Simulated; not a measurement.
**InP: biaxial against axial strain**

The task, for InP: strain the cell in the xy plane and along z independently.

The COD entry's cell or inner coordinates are ideal or old and differ from later refinements, so a difference from it is no clean test against experiment.

Program: an electronic-structure code. Level of theory: DFT LDA, scalar-relativistic, plane waves, PAW. These are calculated values, not measurements.

## Step 1: The starting structure

The structure is cubic, space group F-43m (No. 216). Conventional cell: a = 5.861 Å, b = 5.861 Å, c = 5.861 Å, α = 90.00°, β = 90.00°, γ = 90.00°. Around In (site symmetry -43m) lie 4 P at 2.54 Å. Around P (site symmetry -43m) lie 4 In at 2.54 Å.

Structure file:

```
CELL_PARAMETERS angstrom
0.00000 2.93050 2.93050
2.93050 0.00000 2.93050
2.93050 2.93050 0.00000
ATOMIC_POSITIONS crystal
In 0.00000 0.00000 0.00000
P 0.75000 0.75000 0.75000
```

The structure comes from the Crystallography Open Database.

## Step 2: A first look at the start

Input file input.yaml:

```yaml
crystal:
  lattice:
    - [0.0, 2.9305, 2.9305]
    - [2.9305, 0.0, 2.9305]
    - [2.9305, 2.9305, 0.0]
  atoms:
    - { symbol: In, position: [0.0, 0.0, 0.0] }
    - { symbol: P, position: [0.75, 0.75, 0.75] }
basis:
  ecutwfc: 420
kpoints:
  mp_grid: { grid: [6, 6, 6] }
hamiltonian:
  xc: lda
scf:
  occupations: { method: gaussian, width: 0.1 }
output:
  forces: true
  stress: true
  eigenvalues: true
```

What it wrote, cut to the lines that bear on the results:

```text
[...]
SCF converged after 6 iterations
Free energy (F): -6183.534660 eV
[...]
E sigma→0 (E₀):  -6183.534659 eV
Entropy (-TS):   -0.000003 eV (-0.001 meV/atom)
Fermi energy:    6.999399 eV
[...]
--- Forces (eV/Å), atoms counted from 1 ---
  atom   1  In    -0.00000000     0.00000000     0.00000000
  atom   2  P      0.00000000     0.00000000    -0.00000000
[...]
--- Stress (GPa, compression-positive) ---
       -1.212869      -0.000000      -0.000000
       -0.000000      -1.212869       0.000000
        0.000000       0.000000      -1.212869
  P = ⅓ Tr σ = -1.2129 GPa (-12.129 kbar)
--- Band table (eV; the first three rows and the last of 16) ---
  k-point 0: bands = ["-7.4344", "-7.4344", "-7.4344", "-7.2795", "-7.2795", "-4.8097", "6.7495", "6.7495", "6.7495", "7.2279", "10.7018", "10.7018", "10.7018"]
[...]
```

It took 0.68 s on 1 thread of an x86-64 CPU, shared host; peak memory 0.34 GiB.

No relaxation comes first: the listed cell is the starting point.

## Step 3: The reference: the undisturbed cell on the scan's mesh

input.yaml: that of step 2 with these lines changed.

```diff
@@ -11,3 +11,3 @@
 kpoints:
-  mp_grid: { grid: [6, 6, 6] }
+  mp_grid: { grid: [10, 10, 10] }
 hamiltonian:
@@ -15,3 +15,3 @@
 scf:
-  occupations: { method: gaussian, width: 0.1 }
+  occupations: { method: gaussian, width: 0.05 }
 output:
```

What it wrote, cut to the lines that bear on the results:

```text
Warning: RAYON_NUM_THREADS=1 ignored (pool sized by the plan → 1); use --threads N
[...]
Pseudopotentials: kind: paw
Pseudopotential: In, paw, valence charge 13, recommended cutoff 420 eV (normal), In.paw
Pseudopotential: P, paw, valence charge 5, recommended cutoff 420 eV (normal), P.paw
Functional definition: SPW92
[...]
Crystal: 2 atoms, lattice volume = 50.333 Å³
Basis set: ecut = 420 eV, 941 PW (Γ)
Bands: 13, of which v1, the nominal top of the filled ones, is band 9 counted from 1 (8 counted from 0)
Symmetry: 24 space group operations
Space group: F-43m (ITA 216), of the structure as read, at distance tolerance 3.7e-5 Å
k-points: 47 of 1000 (time reversal used)
[...]
SCF iter   1: F=—  HF=-6183.562403 eV  |F-HF|=—  |Δ(HF+E_count)|=         —  Δρ=8.19e-3  dr2=3.64e-2  ethr=1.77e-3  ⟨swp⟩=6.2  Hψ=4064  notcnv=0
[...]
SCF iter   6: F=-6183.549331 eV  HF=-6183.549331 eV  |F-HF|=6.31e-9  |Δ(HF+E_count)|=   2.33e-8  Δρ=4.37e-6  dr2=9.68e-9  ethr=5.56e-10  ⟨swp⟩=7.1  Hψ=3278  notcnv=0
[...]
SCF converged after 6 iterations
Free energy (F): -6183.549331 eV
[...]
E sigma→0 (E₀):  -6183.549331 eV
Fermi energy:    6.985239 eV
[...]
--- Forces (eV/Å), atoms counted from 1 ---
  atom   1  In    -0.00000000     0.00000000     0.00000000
  atom   2  P      0.00000000     0.00000000     0.00000000
[...]
--- Stress (GPa, compression-positive) ---
       -1.198194       0.000000      -0.000000
       -0.000000      -1.198194       0.000000
       -0.000000       0.000000      -1.198194
  P = ⅓ Tr σ = -1.1982 GPa (-11.982 kbar)
--- Band table (eV; the first three rows and the last of 47) ---
  k-point 0: bands = ["-7.4327", "-7.4327", "-7.4327", "-7.2773", "-7.2773", "-4.8165", "6.7413", "6.7413", "6.7413", "7.2236", "10.7000", "10.7000", "10.7000"]
[...]
```

Wall time 1.6 s (1 thread of an x86-64 CPU, shared host); peak memory 0.39 GiB.

The reference gives a free energy of -6183.5493 eV, pressure -1.20 GPa, largest force 0.000 eV/Å and gap on the mesh 0.48 eV.

## Step 4: Setting up biaxial against axial strain

The cell is strained by p along both x and y and by q along z, with fractional coordinates fixed.

## Step 5: p = -0.030, q = -0.030

input.yaml: that of step 3 with these lines changed.

```diff
@@ -2,5 +2,5 @@
   lattice:
-    - [0.0, 2.9305, 2.9305]
-    - [2.9305, 0.0, 2.9305]
-    - [2.9305, 2.9305, 0.0]
+    - [0.0, 2.842585, 2.842585]
+    - [2.842585, 0.0, 2.842585]
+    - [2.842585, 2.842585, 0.0]
   atoms:
```

What it wrote, cut to the lines that bear on the results:

```text
Warning: RAYON_NUM_THREADS=1 ignored (pool sized by the plan → 1); use --threads N
[...]
[... 4 set-up lines as earlier in the session ...]
[...]
Crystal: 2 atoms, lattice volume = 45.938 Å³
Basis set: ecut = 420 eV, 893 PW (Γ)
Bands: 13, of which v1, the nominal top of the filled ones, is band 9 counted from 1 (8 counted from 0)
[... 1 set-up line as earlier in the session ...]
Space group: F-43m (ITA 216), of the structure as read, at distance tolerance 3.6e-5 Å
k-points: 47 of 1000 (time reversal used)
[...]
SCF iter   1: F=—  HF=-6183.498912 eV  |F-HF|=—  |Δ(HF+E_count)|=         —  Δρ=8.44e-3  dr2=2.97e-2  ethr=1.77e-3  ⟨swp⟩=6.1  Hψ=4087  notcnv=0
[...]
SCF iter   6: F=-6183.488699 eV  HF=-6183.488699 eV  |F-HF|=1.02e-9  |Δ(HF+E_count)|=   3.03e-8  Δρ=2.05e-6  dr2=1.45e-9  ethr=5.56e-10  ⟨swp⟩=6.9  Hψ=3029  notcnv=0
[...]
SCF converged after 6 iterations
Free energy (F): -6183.488699 eV
[...]
E sigma→0 (E₀):  -6183.488699 eV
Fermi energy:    8.456642 eV
[...]
--- Forces (eV/Å), atoms counted from 1 ---
  atom   1  In    -0.00000000     0.00000000     0.00000000
  atom   2  P      0.00000000    -0.00000000    -0.00000000
[...]
--- Stress (GPa, compression-positive) ---
        6.233230       0.000000      -0.000000
        0.000000       6.233230       0.000000
       -0.000000       0.000000       6.233230
  P = ⅓ Tr σ = 6.2332 GPa (62.332 kbar)
--- Band table (eV; the first three rows and the last of 47) ---
  k-point 0: bands = ["-6.4423", "-6.4423", "-6.4423", "-6.2351", "-6.2351", "-4.2613", "7.9685", "7.9685", "7.9685", "8.9420", "11.9060", "11.9060", "11.9060"]
[...]
```

Run time: 1.5 s. Hardware: 1 thread of an x86-64 CPU, shared host; peak memory 0.38 GiB.

## Step 6: Point p = -0.030, q = 0.000

input.yaml: that of step 5 with these lines changed.

```diff
@@ -2,4 +2,4 @@
   lattice:
-    - [0.0, 2.842585, 2.842585]
-    - [2.842585, 0.0, 2.842585]
+    - [0.0, 2.842585, 2.9305]
+    - [2.842585, 0.0, 2.9305]
     - [2.842585, 2.842585, 0.0]
```

What it wrote, cut to the lines that bear on the results:

```text
Warning: RAYON_NUM_THREADS=1 ignored (pool sized by the plan → 1); use --threads N
[...]
[... 4 set-up lines as earlier in the session ...]
[...]
Crystal: 2 atoms, lattice volume = 47.359 Å³
Basis set: ecut = 420 eV, 909 PW (Γ)
Bands: 13, of which v1, the nominal top of the filled ones, is band 9 counted from 1 (8 counted from 0)
Symmetry: 8 space group operations
Space group: I-4m2 (ITA 119), of the structure as read, at distance tolerance 3.6e-5 Å
k-points: 102 of 1000 (time reversal used)
[...]
SCF iter   1: F=—  HF=-6183.538452 eV  |F-HF|=—  |Δ(HF+E_count)|=         —  Δρ=8.31e-3  dr2=3.17e-2  ethr=1.77e-3  ⟨swp⟩=6.1  Hψ=8861  notcnv=0
[...]
SCF iter   6: F=-6183.527118 eV  HF=-6183.527118 eV  |F-HF|=1.27e-9  |Δ(HF+E_count)|=   3.66e-9  Δρ=2.10e-6  dr2=1.74e-9  ethr=5.56e-10  ⟨swp⟩=7.0  Hψ=6422  notcnv=0
[...]
SCF converged after 6 iterations
Free energy (F): -6183.527118 eV
[...]
E sigma→0 (E₀):  -6183.527118 eV
Fermi energy:    7.975742 eV
[...]
--- Forces (eV/Å), atoms counted from 1 ---
  atom   1  In    -0.00000000     0.00000000     0.00000000
  atom   2  P      0.00000000     0.00000000     0.00000000
[...]
--- Stress (GPa, compression-positive) ---
        3.844365       0.000000       0.000000
        0.000000       3.844365       0.000000
       -0.000000       0.000000       2.471860
  P = ⅓ Tr σ = 3.3869 GPa (33.869 kbar)
--- Band table (eV; the first three rows and the last of 102) ---
  k-point 0: bands = ["-6.7863", "-6.7738", "-6.7738", "-6.5916", "-6.5890", "-4.4487", "7.4365", "7.5976", "7.5976", "8.3516", "11.4846", "11.4846", "11.5292"]
[...]
```

It took 3.3 s on 1 thread of an x86-64 CPU, shared host; peak memory 0.42 GiB.

## Step 7: At p = -0.030, q = 0.030

input.yaml: that of step 6 with these lines changed.

```diff
@@ -2,4 +2,4 @@
   lattice:
-    - [0.0, 2.842585, 2.9305]
-    - [2.842585, 0.0, 2.9305]
+    - [0.0, 2.842585, 3.018415]
+    - [2.842585, 0.0, 3.018415]
     - [2.842585, 2.842585, 0.0]
```

What it wrote, cut to the lines that bear on the results:

```text
[...]
SCF converged after 6 iterations
Free energy (F): -6183.533276 eV
[...]
E sigma→0 (E₀):  -6183.533276 eV
Fermi energy:    7.518390 eV
[...]
--- Forces (eV/Å), atoms counted from 1 ---
  atom   1  In    -0.00000000     0.00000000     0.00000000
  atom   2  P      0.00000000     0.00000000     0.00000000
[...]
--- Stress (GPa, compression-positive) ---
        1.903319      -0.000000      -0.000000
        0.000000       1.903319       0.000000
        0.000000       0.000000      -1.041313
  P = ⅓ Tr σ = 0.9218 GPa (9.218 kbar)
--- Band table (eV; the first three rows and the last of 102) ---
  k-point 0: bands = ["-7.1158", "-7.0908", "-7.0908", "-6.9319", "-6.9286", "-4.6215", "6.9280", "7.2531", "7.2531", "7.7805", "11.0940", "11.0940", "11.1881"]
[...]
```

Wall time 3.2 s (1 thread of an x86-64 CPU, shared host); peak memory 0.42 GiB.

## Step 8: Point p = 0.000, q = -0.030

input.yaml: that of step 7 with these lines changed.

```diff
@@ -2,5 +2,5 @@
   lattice:
-    - [0.0, 2.842585, 3.018415]
-    - [2.842585, 0.0, 3.018415]
-    - [2.842585, 2.842585, 0.0]
+    - [0.0, 2.9305, 2.842585]
+    - [2.9305, 0.0, 2.842585]
+    - [2.9305, 2.9305, 0.0]
   atoms:
```

What it wrote, cut to the lines that bear on the results:

```text
[...]
SCF converged after 6 iterations
Free energy (F): -6183.546864 eV
[...]
E sigma→0 (E₀):  -6183.546864 eV
Fermi energy:    7.504465 eV
[...]
--- Forces (eV/Å), atoms counted from 1 ---
  atom   1  In    -0.00000000     0.00000000    -0.00000000
  atom   2  P      0.00000000     0.00000000    -0.00000000
[...]
--- Stress (GPa, compression-positive) ---
        0.509048       0.000000      -0.000000
        0.000000       0.509048       0.000000
        0.000000       0.000000       1.751912
  P = ⅓ Tr σ = 0.9233 GPa (9.233 kbar)
--- Band table (eV; the first three rows and the last of 102) ---
  k-point 0: bands = ["-7.1120", "-7.1120", "-7.1007", "-6.9378", "-6.9375", "-4.6338", "7.0877", "7.0877", "7.2298", "7.7791", "11.0665", "11.1129", "11.1129"]
[...]
```

Run time: 3 s. Hardware: 1 thread of an x86-64 CPU, shared host; peak memory 0.43 GiB.

## Step 9: Point p = 0.000, q = 0.030

input.yaml: that of step 8 with these lines changed.

```diff
@@ -2,4 +2,4 @@
   lattice:
-    - [0.0, 2.9305, 2.842585]
-    - [2.9305, 0.0, 2.842585]
+    - [0.0, 2.9305, 3.018415]
+    - [2.9305, 0.0, 3.018415]
     - [2.9305, 2.9305, 0.0]
```

What it wrote, cut to the lines that bear on the results:

```text
[...]
SCF converged after 6 iterations
Free energy (F): -6183.524875 eV
[...]
E sigma→0 (E₀):  -6183.524875 eV
Entropy (-TS):   -0.000000 eV (-0.000 meV/atom)
Fermi energy:    6.556727 eV
[...]
--- Forces (eV/Å), atoms counted from 1 ---
  atom   1  In     0.00000000    -0.00000000     0.00000000
  atom   2  P     -0.00000000    -0.00000000    -0.00000000
[...]
--- Stress (GPa, compression-positive) ---
       -2.553546       0.000000       0.000000
       -0.000000      -2.553546      -0.000000
        0.000000      -0.000000      -3.959017
  P = ⅓ Tr σ = -3.0220 GPa (-30.220 kbar)
--- Band table (eV; the first three rows and the last of 102) ---
  k-point 0: bands = ["-7.7501", "-7.7389", "-7.7389", "-7.6027", "-7.6016", "-4.9852", "6.2740", "6.4191", "6.4191", "6.6883", "10.3176", "10.3176", "10.3681"]
[...]
```

Run time: 3.2 s. Hardware: 1 thread of an x86-64 CPU, shared host; peak memory 0.42 GiB.

## Step 10: At p = 0.030, q = -0.030

input.yaml: that of step 9 with these lines changed.

```diff
@@ -2,5 +2,5 @@
   lattice:
-    - [0.0, 2.9305, 3.018415]
-    - [2.9305, 0.0, 3.018415]
-    - [2.9305, 2.9305, 0.0]
+    - [0.0, 3.018415, 2.842585]
+    - [3.018415, 0.0, 2.842585]
+    - [3.018415, 3.018415, 0.0]
   atoms:
```

What it wrote, cut to the lines that bear on the results:

```text
[...]
SCF converged after 6 iterations
Free energy (F): -6183.513869 eV
[...]
E sigma→0 (E₀):  -6183.513865 eV
Entropy (-TS):   -0.000007 eV (-0.004 meV/atom)
Fermi energy:    6.620868 eV
[...]
--- Forces (eV/Å), atoms counted from 1 ---
  atom   1  In    -0.00000000    -0.00000000     0.00000000
  atom   2  P      0.00000000     0.00000000     0.00000000
[...]
--- Stress (GPa, compression-positive) ---
       -3.836675       0.000000       0.000000
       -0.000000      -3.836675       0.000000
        0.000000       0.000000      -1.413205
  P = ⅓ Tr σ = -3.0289 GPa (-30.289 kbar)
--- Band table (eV; the first three rows and the last of 102) ---
  k-point 0: bands = ["-7.7407", "-7.7407", "-7.7203", "-7.5969", "-7.5926", "-4.9736", "6.2949", "6.2949", "6.5496", "6.6921", "10.2948", "10.3950", "10.3950"]
[...]
```

Run time: 3 s. Hardware: 1 thread of an x86-64 CPU, shared host; peak memory 0.4 GiB.

## Step 11: Point p = 0.030, q = 0.000

input.yaml: that of step 10 with these lines changed.

```diff
@@ -2,4 +2,4 @@
   lattice:
-    - [0.0, 3.018415, 2.842585]
-    - [3.018415, 0.0, 2.842585]
+    - [0.0, 3.018415, 2.9305]
+    - [3.018415, 0.0, 2.9305]
     - [3.018415, 3.018415, 0.0]
```

What it wrote, cut to the lines that bear on the results:

```text
[...]
SCF converged after 7 iterations
Free energy (F): -6183.488066 eV
[...]
E sigma→0 (E₀):  -6183.488049 eV
Entropy (-TS):   -0.000034 eV (-0.017 meV/atom)
Fermi energy:    6.134844 eV
[...]
--- Forces (eV/Å), atoms counted from 1 ---
  atom   1  In    -0.00000000    -0.00000000     0.00000000
  atom   2  P      0.00000000     0.00000000    -0.00000000
[...]
--- Stress (GPa, compression-positive) ---
       -4.997578       0.000000       0.000000
       -0.000000      -4.997578       0.000000
       -0.000000       0.000000      -3.724793
  P = ⅓ Tr σ = -4.5733 GPa (-45.733 kbar)
--- Band table (eV; the first three rows and the last of 102) ---
  k-point 0: bands = ["-8.0502", "-8.0502", "-8.0400", "-7.9206", "-7.9180", "-5.1521", "5.9703", "5.9703", "6.0990", "6.1707", "9.9383", "9.9900", "9.9900"]
[...]
```

It took 4.3 s on 1 thread of an x86-64 CPU, shared host; peak memory 0.44 GiB.

## Step 12: p = 0.030, q = 0.030

input.yaml: that of step 11 with these lines changed.

```diff
@@ -2,4 +2,4 @@
   lattice:
-    - [0.0, 3.018415, 2.9305]
-    - [3.018415, 0.0, 2.9305]
+    - [0.0, 3.018415, 3.018415]
+    - [3.018415, 0.0, 3.018415]
     - [3.018415, 3.018415, 0.0]
```

What it wrote, cut to the lines that bear on the results:

```text
Warning: RAYON_NUM_THREADS=1 ignored (pool sized by the plan → 1); use --threads N
[...]
[... 4 set-up lines as earlier in the session ...]
[...]
Crystal: 2 atoms, lattice volume = 55.001 Å³
Basis set: ecut = 420 eV, 1067 PW (Γ)
Bands: 13, of which v1, the nominal top of the filled ones, is band 9 counted from 1 (8 counted from 0)
[... 1 set-up line as earlier in the session ...]
Space group: F-43m (ITA 216), of the structure as read, at distance tolerance 3.8e-5 Å
k-points: 47 of 1000 (time reversal used)
[...]
SCF iter   1: F=—  HF=-6183.455191 eV  |F-HF|=—  |Δ(HF+E_count)|=         —  Δρ=8.03e-3  dr2=4.30e-2  ethr=1.77e-3  ⟨swp⟩=6.3  Hψ=4031  notcnv=0
[...]
SCF iter   7: F=-6183.439903 eV  HF=-6183.439903 eV  |F-HF|=5.48e-9  |Δ(HF+E_count)|=   3.80e-8  Δρ=2.78e-6  dr2=6.89e-9  ethr=5.56e-10  ⟨swp⟩=4.8  Hψ=1879  notcnv=0
[...]
SCF converged after 7 iterations
Free energy (F): -6183.439903 eV
[...]
E sigma→0 (E₀):  -6183.439858 eV
Entropy (-TS):   -0.000090 eV (-0.045 meV/atom)
Fermi energy:    5.692078 eV
[...]
--- Forces (eV/Å), atoms counted from 1 ---
  atom   1  In    -0.00000000     0.00000000     0.00000000
  atom   2  P      0.00000000    -0.00000000     0.00000000
[...]
--- Stress (GPa, compression-positive) ---
       -5.873583       0.000000       0.000000
       -0.000000      -5.873583       0.000000
       -0.000000       0.000000      -5.873583
  P = ⅓ Tr σ = -5.8736 GPa (-58.736 kbar)
--- Band table (eV; the first three rows and the last of 47) ---
  k-point 0: bands = ["-8.3448", "-8.3448", "-8.3448", "-8.2289", "-8.2289", "-5.3175", "5.6677", "5.6677", "5.6677", "5.6696", "9.6151", "9.6151", "9.6151"]
[...]
```

Wall time 1.7 s (1 thread of an x86-64 CPU, shared host); peak memory 0.4 GiB.

## Step 13: At p = -0.030, q = -0.015

input.yaml: that of step 12 with these lines changed.

```diff
@@ -2,5 +2,5 @@
   lattice:
-    - [0.0, 3.018415, 3.018415]
-    - [3.018415, 0.0, 3.018415]
-    - [3.018415, 3.018415, 0.0]
+    - [0.0, 2.842585, 2.8865425]
+    - [2.842585, 0.0, 2.8865425]
+    - [2.842585, 2.842585, 0.0]
   atoms:
```

What it wrote, cut to the lines that bear on the results:

```text
[...]
SCF converged after 6 iterations
Free energy (F): -6183.512085 eV
[...]
E sigma→0 (E₀):  -6183.512085 eV
Fermi energy:    8.212870 eV
[...]
--- Forces (eV/Å), atoms counted from 1 ---
  atom   1  In    -0.00000000    -0.00000000     0.00000000
  atom   2  P      0.00000000     0.00000000    -0.00000000
[...]
--- Stress (GPa, compression-positive) ---
        4.978641      -0.000000      -0.000000
       -0.000000       4.978641       0.000000
        0.000000       0.000000       4.322750
  P = ⅓ Tr σ = 4.7600 GPa (47.600 kbar)
--- Band table (eV; the first three rows and the last of 102) ---
  k-point 0: bands = ["-6.6162", "-6.6100", "-6.6100", "-6.4154", "-6.4139", "-4.3570", "7.6995", "7.7796", "7.7796", "8.6441", "11.6912", "11.6912", "11.7128"]
[...]
```

Run time: 3.5 s. Hardware: 1 thread of an x86-64 CPU, shared host; peak memory 0.42 GiB.

## Step 14: p = -0.030, q = 0.015

input.yaml: that of step 13 with these lines changed.

```diff
@@ -2,4 +2,4 @@
   lattice:
-    - [0.0, 2.842585, 2.8865425]
-    - [2.842585, 0.0, 2.8865425]
+    - [0.0, 2.842585, 2.9744575]
+    - [2.842585, 0.0, 2.9744575]
     - [2.842585, 2.842585, 0.0]
```

What it wrote, cut to the lines that bear on the results:

```text
[...]
SCF converged after 6 iterations
Free energy (F): -6183.534090 eV
[...]
E sigma→0 (E₀):  -6183.534090 eV
Fermi energy:    7.744354 eV
[...]
--- Forces (eV/Å), atoms counted from 1 ---
  atom   1  In    -0.00000000    -0.00000000    -0.00000000
  atom   2  P      0.00000000    -0.00000000     0.00000000
[...]
--- Stress (GPa, compression-positive) ---
        2.821953       0.000000      -0.000000
        0.000000       2.821953       0.000000
        0.000000       0.000000       0.683156
  P = ⅓ Tr σ = 2.1090 GPa (21.090 kbar)
--- Band table (eV; the first three rows and the last of 102) ---
  k-point 0: bands = ["-6.9528", "-6.9341", "-6.9341", "-6.7637", "-6.7605", "-4.5368", "7.1794", "7.4221", "7.4221", "8.0639", "11.2856", "11.2857", "11.3545"]
[...]
```

Wall time 3.4 s (1 thread of an x86-64 CPU, shared host); peak memory 0.43 GiB.

## Step 15: Point p = -0.015, q = -0.030

input.yaml: that of step 14 with these lines changed.

```diff
@@ -2,5 +2,5 @@
   lattice:
-    - [0.0, 2.842585, 2.9744575]
-    - [2.842585, 0.0, 2.9744575]
-    - [2.842585, 2.842585, 0.0]
+    - [0.0, 2.8865425, 2.842585]
+    - [2.8865425, 0.0, 2.842585]
+    - [2.8865425, 2.8865425, 0.0]
   atoms:
```

What it wrote, cut to the lines that bear on the results:

```text
[...]
SCF converged after 6 iterations
Free energy (F): -6183.530432 eV
[...]
E sigma→0 (E₀):  -6183.530432 eV
Fermi energy:    7.971118 eV
[...]
--- Forces (eV/Å), atoms counted from 1 ---
  atom   1  In    -0.00000000     0.00000000    -0.00000000
  atom   2  P      0.00000000     0.00000000     0.00000000
[...]
--- Stress (GPa, compression-positive) ---
        3.180410      -0.000000       0.000000
       -0.000000       3.180410       0.000000
        0.000000       0.000000       3.804275
  P = ⅓ Tr σ = 3.3884 GPa (33.884 kbar)
--- Band table (eV; the first three rows and the last of 102) ---
  k-point 0: bands = ["-6.7824", "-6.7824", "-6.7765", "-6.5927", "-6.5918", "-4.4520", "7.5164", "7.5164", "7.5915", "8.3507", "11.4773", "11.4994", "11.4994"]
[...]
```

It took 3.3 s on 1 thread of an x86-64 CPU, shared host; peak memory 0.42 GiB.

## Step 16: Point p = -0.015, q = 0.000

input.yaml: that of step 15 with these lines changed.

```diff
@@ -2,4 +2,4 @@
   lattice:
-    - [0.0, 2.8865425, 2.842585]
-    - [2.8865425, 0.0, 2.842585]
+    - [0.0, 2.8865425, 2.9305]
+    - [2.8865425, 0.0, 2.9305]
     - [2.8865425, 2.8865425, 0.0]
```

What it wrote, cut to the lines that bear on the results:

```text
[...]
SCF converged after 6 iterations
Free energy (F): -6183.549835 eV
[...]
E sigma→0 (E₀):  -6183.549835 eV
Fermi energy:    7.469344 eV
[...]
--- Forces (eV/Å), atoms counted from 1 ---
  atom   1  In    -0.00000000    -0.00000000     0.00000000
  atom   2  P      0.00000000    -0.00000000     0.00000000
[...]
--- Stress (GPa, compression-positive) ---
        1.151838       0.000000       0.000000
        0.000000       1.151838       0.000000
        0.000000       0.000000       0.473164
  P = ⅓ Tr σ = 0.9256 GPa (9.256 kbar)
--- Band table (eV; the first three rows and the last of 102) ---
  k-point 0: bands = ["-7.1146", "-7.1087", "-7.1087", "-6.9399", "-6.9394", "-4.6370", "7.0820", "7.1580", "7.1580", "7.7779", "11.0823", "11.0823", "11.1057"]
[...]
```

It took 3.3 s on 1 thread of an x86-64 CPU, shared host; peak memory 0.42 GiB.

(Continued in part 2 of 2.)
